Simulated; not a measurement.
# FePt3 (Pm-3m): equation of state

How stiff is FePt3 (Pm-3m)? Energies and pressures are computed at volumes on both sides of the relaxed cell and fitted.

Method: DFT LDA, scalar-relativistic, plane waves, PAW.

### 1 The system as given

Symmetry: P4/mmm, No. 123, tetragonal system. Conventional cell: a = 3.827 Å, b = 3.827 Å, c = 3.813 Å, α = 90.00°, β = 90.00°, γ = 90.00°. Around Fe (site symmetry 4/mmm) lie 12 Pt at 2.70 to 2.71 Å. Around Pt (site symmetry 4/mmm) lie 8 Pt at 2.70 Å and 4 Fe at 2.71 Å. Pt (site symmetry mmm) is surrounded by 4 Fe at 2.70 Å and 8 Pt at 2.70 to 2.71 Å.

As a file:

```
Fe Pt
1.0
     0.00000    3.82658    3.82658
     0.00000   -3.82658    3.82658
     3.81288    0.00000    0.00000
Fe Pt
2 6
Direct
  0.00000 0.00000 0.00000
  0.50000 0.50000 0.00000
  0.50000 0.00000 0.00000
  0.25000 0.25000 0.50000
  0.25000 0.75000 0.50000
  0.00000 0.50000 0.00000
  0.75000 0.75000 0.50000
  0.75000 0.25000 0.50000
```

An earlier run at LDA left this cell at 13.958 Å³/atom and 0.01 GPa (8×8×10 mesh). The large moments point both ways and cancel.

Volume factors to run: 0.980, 1.020, 0.960, 1.040.

### 2 Volume × 0.980

input.yaml

```yaml
crystal:
  lattice:
    - [0.0, 3.800899222, 3.800899222]
    - [0.0, -3.800899222, 3.800899222]
    - [3.7872915632, 0.0, 0.0]
  atoms:
    - { symbol: Fe, position: [0.0, 0.0, 0.0], spin: 3.4 }
    - { symbol: Pt, position: [0.5, 0.0, 0.0] }
    - { symbol: Pt, position: [0.2500000665, 0.2500000665, 0.5] }
    - { symbol: Pt, position: [0.2500000665, -0.2500000665, 0.5] }
    - { symbol: Fe, position: [0.5, 0.5, 0.0], spin: -3.4 }
    - { symbol: Pt, position: [1.0, 0.5, 0.0] }
    - { symbol: Pt, position: [0.7499999335, 0.7499999335, 0.5] }
    - { symbol: Pt, position: [0.7499999335, 0.2500000665, 0.5] }
basis:
  ecutwfc: 420
  ecutrho_ratio: 4
kpoints:
  mp_grid: { grid: [8, 8, 10] }
hamiltonian:
  xc: lda
scf:
  occupations: { method: gaussian, width: 0.05 }
output:
  forces: true
  stress: true
  eigenvalues: true
  populations: true
magnetization:
  spin_polarized: true
relax:
  f_tol: 0.01
  max_steps: 40
  cell: { stress_tol: 0.1, fix: [volume] }
```

Launch:

```sh
$ dft run input.yaml --threads 4 --pin off --max-ram 10240MiB --backend cpu --events-out ev --progress --plain --runs-dir out
```

Log:

```text
Warning: RAYON_NUM_THREADS=4 ignored (pool sized by the plan → 4); use --threads N
Engine: dft, x86_64-unknown-linux-gnu
Pseudopotentials: kind: paw
Pseudopotential: Fe, paw, valence charge 16, recommended cutoff 420 eV (normal), Fe.paw
Pseudopotential: Pt, paw, valence charge 18, recommended cutoff 420 eV (normal), Pt.paw
Functional definition: SPW92
  exchange = slater_x
  correlation = pw_c
Crystal: 8 atoms, lattice volume = 109.429 Å³
Basis set: ecut = 420 eV, 2101 PW (Γ)
Bands: 89, of which v1, the nominal top of the filled ones, is band 70 counted from 1 (69 counted from 0)
Symmetry: 16 space group operations
Space group: P4/mmm (ITA 123), of the structure as read, at distance tolerance 4.8e-5 Å
Magnetic group: BNS 123.349 (UNI 1009), of the structure as read, at distance tolerance 4.8e-5 Å
k-points: 90 of 640
Non-local potential: Fe, projectors of the file, l = 0: 3, l = 1: 2, l = 2: 3, l = 3: 1
Non-local potential: Pt, projectors of the file, l = 0: 3, l = 1: 2, l = 2: 2, l = 3: 1
PAW form: soft (Blöchl's): semilocal exchange-correlation on the pseudo side does not see the compensation charge
PAW frozen core: Fe, regenerated for the run's functional, and the local potential with it (the file was generated under x = pbe(κ = 0.804, μ = 0.2195149727645171), c = pbe(β = 0.06672455060314922))
PAW frozen core: Pt, regenerated for the run's functional, and the local potential with it (the file was generated under x = pbe(κ = 0.804, μ = 0.2195149727645171), c = pbe(β = 0.06672455060314922))
PAW one-centre angular grid: Fe, 590 points (default); XC on 64 Gauss nodes
PAW one-centre angular grid: Pt, 590 points (default); XC on 64 Gauss nodes
Initial density: superposition of atomic densities (chi_scale 0.1, normalization cell)
Starting moments: Σ|m| = 6.8 μB on 2 of 8 sites
Starting magnetic order: antiferromagnet; a translation exchanges its spin sublattices: spin-degenerate at every k-point
Initial wavefunctions: pseudopotential atomic-orbital guess
Functional: x = slater, c = lda
WARN: the translation (0.5, 0.5, 0) carries every atom to within crystal.symmetry.tolerance of an atom of its element with the starting moment reversed, but both spin channels are solved: site 2 translated lies 1.88e-7 (fractional; 1.01e-6 Å) from site 6 (counted from 0 in this solve's list of atoms, which can differ from the deck's where the deck declares a space group, asks for a supercell or sets defects), and one channel is solved only where every such distance is under 5.68e-14 (fractional). A two-channel solve makes about twice the Hamiltonian applications of a one-channel solve. Where the deck types every atom, coordinates typed digit for digit as the partner's plus the translation, between 0 and 1 (0.2553 and 0.7553), lie under that distance; relaxed ones, or ones converted from Cartesian, may not. crystal.symmetry.spin_inversion_symmetry: false solves both channels without this notice (see the input reference for what else it changes)
SCF iter   1: F=—  HF=-82313.452802 eV  |F-HF|=—  |Δ(HF+E_count)|=         —  Δρ=5.57e-2 (↑5.57e-2 ↓5.57e-2)  dr2=1.48e1  dr2_m=7.84e-2  M=-0.000 μB ∫|m|=6.582 μB  β_m=0.30  ethr=3.10e-3  ⟨swp⟩=5.6  Hψ=52818  notcnv=0  defer=243
Mixer restart at iter 1: flushing history
preconditioner: auto → Kerker (q_TF=auto, 2.843 Å⁻¹)  [metal: Δε(μ)=0.016 eV  Ē_g=9.387 eV  σ=0.050 eV  W_gap=0.18  n_scr=38 (ndim 8)  ℏωp=30.9 eV  f_vac=0.000  D(μ)=5.72/eV (n_scr^D=46)]
spin=Collinear: Kerker preconditioning applied to the charge; magnetization (m = ρ↑ − ρ↓) channel mixes plain (no charge-response kernel on spin).
SCF iter   2: F=—  HF=-82311.981124 eV  |F-HF|=—  |Δ(HF+E_count)|=    1.47e0  Δρ=3.61e-2 (↑3.61e-2 ↓3.61e-2)  dr2=6.27e0  dr2_m=3.61e-2  M=-0.000 μB ∫|m|=6.571 μB  β_m=0.55  ethr=3.10e-3  ⟨swp⟩=2.0  Hψ=20126  notcnv=0  defer=2052
SCF iter   3: F=—  HF=-82311.138618 eV  |F-HF|=—  |Δ(HF+E_count)|=   8.43e-1  Δρ=6.59e-3 (↑6.58e-3 ↓6.59e-3)  dr2=1.84e-1  dr2_m=2.64e-3  M=0.000 μB ∫|m|=6.523 μB  β_m=0.78  ethr=3.10e-3  ⟨swp⟩=2.0  Hψ=24204  notcnv=0  defer=2050
SCF iter   4: F=—  HF=-82311.144070 eV  |F-HF|=—  |Δ(HF+E_count)|=         —  Δρ=5.99e-3 (↑5.99e-3 ↓5.99e-3)  dr2=8.20e-2  dr2_m=5.80e-4  M=0.000 μB ∫|m|=6.548 μB  β_m=0.78  ethr=1.32e-4  ⟨swp⟩=2.2  Hψ=27334  notcnv=0  defer=2064
Mixer restart at iter 4: flushing history
SCF iter   5: F=—  HF=-82311.158248 eV  |F-HF|=—  |Δ(HF+E_count)|=   1.42e-2  Δρ=5.32e-3 (↑5.32e-3 ↓5.32e-3)  dr2=1.02e-1  dr2_m=4.96e-4  M=-0.000 μB ∫|m|=6.510 μB  β_m=0.59  ethr=5.86e-5  ⟨swp⟩=3.0  Hψ=29516  notcnv=0  defer=2064
SCF iter   6: F=—  HF=-82311.131864 eV  |F-HF|=—  |Δ(HF+E_count)|=   2.64e-2  Δρ=1.26e-3 (↑1.26e-3 ↓1.26e-3)  dr2=3.12e-3  dr2_m=5.21e-4  M=-0.000 μB ∫|m|=6.559 μB  β_m=0.79  ethr=5.86e-5  ⟨swp⟩=2.0  Hψ=30538  notcnv=0  defer=2064
SCF iter   7: F=—  HF=-82311.133162 eV  |F-HF|=—  |Δ(HF+E_count)|=   1.30e-3  Δρ=9.12e-4 (↑9.12e-4 ↓9.12e-4)  dr2=1.72e-3  dr2_m=4.11e-4  M=-0.000 μB ∫|m|=6.583 μB  β_m=0.90  ethr=2.23e-6  ⟨swp⟩=2.0  Hψ=27304  notcnv=0  defer=2064
SCF iter   8: F=—  HF=-82311.133305 eV  |F-HF|=—  |Δ(HF+E_count)|=   1.44e-4  Δρ=2.09e-4 (↑2.08e-4 ↓2.09e-4)  dr2=2.66e-4  dr2_m=1.83e-6  M=0.000 μB ∫|m|=6.585 μB  β_m=0.77  ethr=1.23e-6  ⟨swp⟩=2.0  Hψ=25202  notcnv=0  defer=2064
[... 4 lines left out ...]
SCF iter  13: F=—  HF=-82311.133280 eV  |F-HF|=—  |Δ(HF+E_count)|=   7.26e-9  Δρ=3.77e-6 (↑1.44e-6 ↓3.77e-6)  dr2=2.17e-8  dr2_m=1.95e-9  M=-0.000 μB ∫|m|=6.583 μB  β_m=0.70  ethr=2.87e-11  ⟨swp⟩=2.0  Hψ=27410  notcnv=0  defer=2064
SCF iter  14: F=-82311.133280 eV  HF=-82311.133280 eV  |F-HF|=5.15e-8  |Δ(HF+E_count)|=   1.50e-9  Δρ=4.03e-6 (↑3.66e-6 ↓4.03e-6)  dr2=5.40e-8  dr2_m=4.45e-9  M=-0.000 μB ∫|m|=6.583 μB  ethr=1.55e-11  ⟨swp⟩=7.9  Hψ=65651  notcnv=0
SCF 1 converged in 14 iterations: F = -82311.133280 eV  dr2 = 5.40e-8
relax step   1: F+E_penalty+E_count = -82311.13327951 eV  Δ(F+E_penalty+E_count) = +0.000e0 eV  max|allowed force component| = 1.394e-5 eV/Å  Δτ_max = 0.0000 Å  P = +5.952 GPa  Ω = 109.429 Å³  fix = [volume]  reactions: volume +5.952 GPa  (14 SCF iters, dr2 threshold 1.00e-7 eV, accepted)
Initial density: handed on by an earlier stage of this run
Starting moments: Σ|m| = 6.8 μB on 2 of 8 sites; this step starts from the density that it was given
Initial wavefunctions: pseudopotential atomic-orbital guess (no wavefunctions were taken with the density)
the translation (0.5, 0.5, 0) carries every atom to within crystal.symmetry.tolerance of an atom of its element with the starting moment reversed, but both spin channels are solved: site 2 translated lies 1.88e-7 (fractional; 1.01e-6 Å) from site 6 (counted from 0 in this solve's list of atoms, which can differ from the deck's where the deck declares a space group, asks for a supercell or sets defects), and one channel is solved only where every such distance is under 5.68e-14 (fractional). A two-channel solve makes about twice the Hamiltonian applications of a one-channel solve. Where the deck types every atom, coordinates typed digit for digit as the partner's plus the translation, between 0 and 1 (0.2553 and 0.7553), lie under that distance; relaxed ones, or ones converted from Cartesian, may not. crystal.symmetry.spin_inversion_symmetry: false solves both channels without this notice (see the input reference for what else it changes)
iter 1 solved again at ethr=2.50e-8 eV; its pass at ethr=3.10e-3 eV (dr2=3.50e-5 eV) is discarded
SCF iter   1: F=—  HF=-82311.133279 eV  |F-HF|=—  |Δ(HF+E_count)|=         —  Δρ=1.03e-6 (↑1.03e-6 ↓8.17e-7)  dr2=2.19e-9  dr2_m=7.14e-11  M=-0.000 μB ∫|m|=6.583 μB  β_m=0.65  ethr=2.50e-8  ⟨swp⟩=4.1  Hψ=101599  notcnv=0
eigensolver tolerance schedule: the retry pair's looser diagonalisation over-reported the residual by 15982.61 of it (diagonalisation noise at 0.15 of the residual, at the tolerance the schedule requests for it); recorded, not acted on — ethr = c·dr2/N_el stays at c = 1.0e-1
preconditioner: auto → Kerker (q_TF=auto, 2.490 Å⁻¹)  [metal: Δε(μ)=0.005 eV  Ē_g=9.541 eV  σ=0.050 eV  W_gap=0.06  n_scr=30 (ndim 8)  ℏωp=30.9 eV  f_vac=0.000  D(μ)=5.78/eV (n_scr^D=46)]
spin=Collinear: Kerker preconditioning applied to the charge; magnetization (m = ρ↑ − ρ↓) channel mixes plain (no charge-response kernel on spin).
SCF iter   2: F=—  HF=-82311.133280 eV  |F-HF|=—  |Δ(HF+E_count)|=   7.55e-7  Δρ=8.05e-7 (↑8.05e-7 ↓7.17e-7)  dr2=7.34e-10  dr2_m=2.54e-10  M=0.000 μB ∫|m|=6.583 μB  β_m=0.35  ethr=1.56e-12  ⟨swp⟩=3.0  Hψ=35914  notcnv=0
SCF iter   3: F=—  HF=-82311.133280 eV  |F-HF|=—  |Δ(HF+E_count)|=  5.68e-10  Δρ=2.95e-7 (↑2.93e-7 ↓2.95e-7)  dr2=1.75e-10  dr2_m=6.11e-11  M=0.000 μB ∫|m|=6.583 μB  β_m=0.67  ethr=1.00e-12  ⟨swp⟩=2.0  Hψ=27105  notcnv=0
SCF iter   4: F=—  HF=-82311.133280 eV  |F-HF|=—  |Δ(HF+E_count)|=  5.82e-11  Δρ=1.89e-7 (↑1.89e-7 ↓1.71e-7)  dr2=1.49e-10  dr2_m=1.08e-11  M=0.000 μB ∫|m|=6.583 μB  β_m=0.84  ethr=1.00e-12  ⟨swp⟩=1.0  Hψ=16020  notcnv=0
SCF iter   5: F=—  HF=-82311.133280 eV  |F-HF|=—  |Δ(HF+E_count)|=  1.46e-11  Δρ=1.58e-7 (↑1.58e-7 ↓1.43e-7)  dr2=6.25e-11  dr2_m=3.09e-12  M=0.000 μB ∫|m|=6.583 μB  β_m=0.71  ethr=1.00e-12  ⟨swp⟩=1.8  Hψ=17524  notcnv=0
SCF iter   6: F=—  HF=-82311.133280 eV  |F-HF|=—  |Δ(HF+E_count)|=    0.00e0  Δρ=7.99e-8 (↑5.27e-8 ↓7.99e-8)  dr2=7.11e-12  dr2_m=2.12e-12  M=0.000 μB ∫|m|=6.583 μB  β_m=0.74  ethr=1.00e-12  ⟨swp⟩=1.0  Hψ=16023  notcnv=0
SCF iter   7: F=-82311.133280 eV  HF=-82311.133280 eV  |F-HF|=1.75e-10  |Δ(HF+E_count)|=  1.46e-11  Δρ=2.93e-7 (↑2.49e-7 ↓2.93e-7)  dr2=2.47e-10  dr2_m=3.09e-11  M=0.000 μB ∫|m|=6.583 μB  ethr=1.00e-12  ⟨swp⟩=1.2  Hψ=32998  notcnv=0
SCF 2 converged in 7 iterations: F = -82311.133280 eV  dr2 = 2.47e-10
relax step   2: F+E_penalty+E_count = -82311.13327956 eV  Δ(F+E_penalty+E_count) = -4.809e-8 eV  max|allowed force component| = 1.259e-5 eV/Å  Δτ_max = 0.0000 Å  P = +5.953 GPa  Ω = 109.429 Å³  fix = [volume]  reactions: volume +5.953 GPa  stress off target by 5.54e-2 GPa on what of the cell is left free  SCF on the basis re-selected at this cell (its energy is not comparable with the rows above)  (7 SCF iters)
basis re-selected at this cell: Δ(F+E_penalty+E_count) = -4.809e-8 eV, ΔP = +0.000 GPa vs the last step (what re-selecting the basis moved, of the pressure what is left beyond the Pulay correction that the steps carried, after the strain that the cell walked since its last selection, with what the two solves' SCF thresholds leave and, on support functions, any second-order correction that the steps lacked; it is no measure of the basis error at this ecutwfc). This SCF's stress stands 5.54e-2 GPa from its target on what of the cell is left free (relax.cell.stress_tol is 1.00e-1 GPa) and its largest allowed force component is 1.26e-5 eV/Å (relax.f_tol is 1.00e-2 eV/Å): within both
SCF converged after 7 iterations
Magnetization: 0.0000 μB (70.0000 up, 70.0000 down)
Absolute magnetization: 6.5914 μB (∫|ρ↑−ρ↓|, with the PAW one-centre terms)
Spin contamination: 3.8015 ħ² per cell (⟨S²⟩ above its minimum at these occupations)
Per-site moments (μB) at R_I (Å): [(3.047553596341661, 1.1066695416173564), (-1.4127109686082391e-7, 1.106669393902447), (-1.58183218356381e-7, 1.106669246187518), (-1.5818321839741855e-7, 1.106669246187518), (-3.0475523156599515, 1.106669246187518), (-1.4127109595272031e-7, 1.1066693939024468), (-1.581832185474663e-7, 1.106669246187518), (-1.58183218302143e-7, 1.106669246187518)]
Free energy (F): -82311.133280 eV
Harris-Foulkes:  -82311.133280 eV  (|F-HF|=1.75e-10)
Internal energy: -82311.126050 eV  (E = F + TS)
E sigma→0 (E₀):  -82311.129665 eV
Entropy (-TS):   -0.007229 eV (-0.904 meV/atom)
Fermi energy:    23.415518 eV
--- Per-component energies (eV) ---
  E_band       = -1105.469082
  E_kinetic    = 4538.491711
  E_local      = -12628.973763  (includes V_loc(G=0)·N_el)
  E_nonlocal   = 1691.753260
  E_hartree    = 4896.477175
  E_xc         = -1802.698100
  E_vxc        = -2127.538889  (∫ρ·V_xc dr)
  E_paw        = -57680.805983  (= ΣΔE_a)
  E_vpaw       = -2372.158877  (= ΣTr[D̂ρ^β])
  E_aug_tail   = 0.002664  (compensation charges beyond the density's cutoff)
  E_ewald      = -21328.959302
  E_core_change = 3.586288  (= ΣΔE_core)
  E_smearing   = -0.007229  (= −TS)
  E_closure    = 0.000000  (closes the sum)
  Σ components = -82311.133280   (vs F -82311.133280, Δ=0.00e0)
--- Forces (eV/Å), atoms counted from 1 ---
  atom   1  Fe     0.00000000     0.00000000    -0.00000000
  atom   2  Pt     0.00000000    -0.00000000     0.00000000
  atom   3  Pt     0.00000000     0.00000000    -0.00001259
  atom   4  Pt     0.00000000    -0.00001259     0.00000000
  atom   5  Fe     0.00000000     0.00000000    -0.00000000
  atom   6  Pt     0.00000000     0.00000000     0.00000000
  atom   7  Pt     0.00000000     0.00000000     0.00001259
  atom   8  Pt     0.00000000     0.00001259     0.00000000
  max |Σ_I F_I| component: 1.75e-21 eV/Å
--- Stress (GPa, compression-positive) ---
        5.897216       0.000000       0.000000
        0.000000       5.980359      -0.000000
        0.000000      -0.000000       5.980359
  P = ⅓ Tr σ = 5.9526 GPa (59.526 kbar)
--- Band table (eV; the first three rows and the last of 180) ---
  k-point 0 ↑: bands = ["-75.5784", "-75.5542", "-75.5542", "-75.5368", "-75.4825", "-75.4759", "-65.0486", "-61.6840", "-31.5030", "-31.5030", "-31.4288", "-29.9193", "-29.9193", "-29.9121", "-29.9114", "-29.8640", "-29.6799", "-29.6799", "-29.6589", "-29.6451", "-29.6208", "-29.6208", "-29.5924", "-29.5924", "-29.5264", "-29.4812", "-29.4598", "-29.4598", "-29.4566", "-28.2042", "-28.2042", "-28.1918", "12.7286", "15.4933", "16.3776", "16.3781", "16.4905", "16.4946", "16.4946", "16.8562", "16.8562", "17.7259", "17.8885", "18.1219", "18.1437", "18.5651", "18.5651", "18.9777", "18.9777", "19.0854", "19.7809", "19.7809", "20.0461", "20.1387", "20.4950", "20.4950", "20.5584", "20.8658", "21.4039", "21.6276", "21.7405", "21.7405", "22.0810", "22.2662", "23.0917", "23.3527", "23.5623", "23.9945", "24.0538", "24.1056", "24.1056", "24.2345", "24.2345", "24.9877", "24.9877", "25.0624", "25.2086", "25.5208", "25.5519", "25.5519", "32.5378", "32.6194", "33.9785", "34.5153", "34.5384", "34.5384", "34.6029", "34.6827", "35.0918"]
  k-point 1 ↑: bands = ["-75.5778", "-75.5541", "-75.5541", "-75.5368", "-75.4825", "-75.4765", "-65.0486", "-61.6839", "-31.5031", "-31.5031", "-31.4292", "-29.9370", "-29.9137", "-29.9137", "-29.9022", "-29.8636", "-29.7151", "-29.7151", "-29.6457", "-29.6330", "-29.6080", "-29.6080", "-29.5702", "-29.5702", "-29.5264", "-29.4812", "-29.4683", "-29.4655", "-29.4655", "-28.2042", "-28.2042", "-28.1918", "12.8697", "15.5880", "16.4175", "16.4939", "16.5383", "16.5705", "16.5705", "16.7105", "16.7105", "17.1905", "17.2648", "18.6126", "18.6126", "18.7385", "18.8053", "19.1611", "19.2103", "19.2103", "19.7843", "19.7843", "20.0201", "20.1772", "20.2131", "20.4592", "20.4592", "20.7525", "21.6829", "21.7954", "21.7954", "21.8055", "21.9763", "22.3246", "23.0968", "23.2506", "23.2798", "23.2798", "23.4216", "23.9937", "24.0542", "24.0884", "24.0884", "24.4361", "25.1906", "25.4476", "25.4899", "25.4899", "25.9877", "25.9877", "32.4371", "32.6388", "33.3295", "33.3295", "33.5603", "33.6943", "34.4890", "34.6813", "34.6813"]
  k-point 2 ↑: bands = ["-75.5761", "-75.5541", "-75.5541", "-75.5368", "-75.4825", "-75.4781", "-65.0485", "-61.6839", "-31.5034", "-31.5034", "-31.4302", "-29.9892", "-29.8985", "-29.8985", "-29.8749", "-29.8609", "-29.7652", "-29.7652", "-29.6471", "-29.6052", "-29.6052", "-29.5800", "-29.5263", "-29.5234", "-29.5234", "-29.5020", "-29.4811", "-29.4808", "-29.4808", "-28.2041", "-28.2041", "-28.1917", "13.2812", "15.8533", "16.3740", "16.3740", "16.5135", "16.5922", "16.6237", "16.7407", "16.8276", "16.8417", "16.8417", "18.7486", "18.7486", "19.1097", "19.4836", "19.5357", "19.6743", "19.6743", "19.7236", "19.7889", "19.7889", "20.2055", "20.3361", "20.4892", "20.4892", "20.5233", "21.6342", "21.6342", "21.6630", "21.7996", "22.4035", "22.4457", "22.5034", "22.5034", "22.9824", "23.0254", "23.0882", "23.1078", "23.8633", "23.8633", "24.0160", "24.0553", "25.1214", "25.2134", "25.2847", "25.2847", "27.3712", "27.3712", "31.6118", "31.6118", "32.0648", "32.1057", "32.1734", "32.6445", "34.5729", "34.5729", "35.1693"]
  k-point 89 ↓: bands = ["-75.5542", "-75.5542", "-75.5542", "-75.5541", "-75.4825", "-75.4825", "-65.0486", "-61.6839", "-31.4988", "-31.4988", "-31.4320", "-29.8888", "-29.8888", "-29.8522", "-29.8353", "-29.7159", "-29.7158", "-29.6860", "-29.6860", "-29.6836", "-29.6694", "-29.6694", "-29.6667", "-29.6237", "-29.5813", "-29.4921", "-29.4921", "-29.4579", "-29.4324", "-28.2114", "-28.2114", "-28.1902", "16.8521", "16.8621", "16.8621", "16.8890", "17.6071", "17.7801", "17.8739", "17.8739", "18.1237", "18.1237", "18.1419", "18.1435", "18.5584", "18.5833", "18.6051", "18.6051", "18.7895", "18.8271", "18.8271", "19.1688", "19.3608", "19.3608", "19.6755", "20.1591", "20.5016", "20.5061", "20.5165", "20.5165", "20.5543", "20.5543", "21.1070", "21.4474", "21.4533", "21.6766", "21.6766", "21.8714", "21.9374", "21.9374", "22.7933", "23.2931", "24.9398", "24.9398", "25.2192", "25.5869", "25.6033", "25.6033", "25.6206", "25.6281", "34.1417", "34.4049", "34.5721", "34.5721", "34.8968", "34.9754", "34.9754", "35.0762", "35.2896"]
--- Relaxed structure (1 steps of the walk, 1 accepted, 1 SCFs on fresh bases) ---
  F+E_penalty+E_count = -82311.13327956 eV   max|allowed force component| = 1.259e-5 eV/Å   (the final SCF, on the basis selected at the relaxed cell)
  cell:  # Å, volume = 109.4288 Å³
    - [0.0, 3.800899222, 3.800899222]
    - [0.0, -3.800899222, 3.800899222]
    - [3.7872915632, 0.0, 0.0]
  atoms:
    - { symbol: Fe, position: [0.0, 0.0, 0.0] }
    - { symbol: Pt, position: [0.5, 0.0, 0.0] }
    - { symbol: Pt, position: [0.2500000665, 0.2500000665, 0.5] }
    - { symbol: Pt, position: [0.2500000665, -0.2500000665, 0.5] }
    - { symbol: Fe, position: [0.5, 0.5, 0.0] }
    - { symbol: Pt, position: [1.0, 0.5, 0.0] }
    - { symbol: Pt, position: [0.7499999335, 0.7499999335, 0.5] }
    - { symbol: Pt, position: [0.7499999335000002, 0.25000006650000006, 0.5] }
--- Löwdin populations: 8 sites ---
  site symbol       q [e]    m [muB]
     0     Fe     15.5437     3.0459
     1     Pt     17.9247    -0.0000
     2     Pt     17.9150    -0.0000
     3     Pt     17.9150    -0.0000
     4     Fe     15.5437    -3.0459
     5     Pt     17.9247    -0.0000
     6     Pt     17.9150    -0.0000
     7     Pt     17.9150    -0.0000
  spilling = 0.010023 (of n_electrons = 140.000000)
```

It took 1.7 min on 4 threads of Intel Xeon at 2.70GHz, shared host; peak memory 1.4 GiB.

Relaxation path:

| step | energy from step 1 (meV/atom) | largest force component (eV/Å) | pressure (GPa) | volume (Å³/atom) |
| --- | --- | --- | --- | --- |
| 1 | 0.0 | 0.000 | 5.95 | 13.679 |
| 2 | 0.0 | 0.000 | 5.95 | 13.679 |

Step 1 is the start. Step 2 repeats the geometry before it on a plane-wave basis chosen anew for the final cell, which leaves the energy as it was. The run keeps the 16 symmetry operations that it found, so it can't reach a distortion that breaks them.

In short: volume 13.679 Å³/atom, pressure 5.95 GPa, no gap, moments in the atoms' spheres Fe 3.05, -3.05 μB.

(Continued in part 2 of 4.)
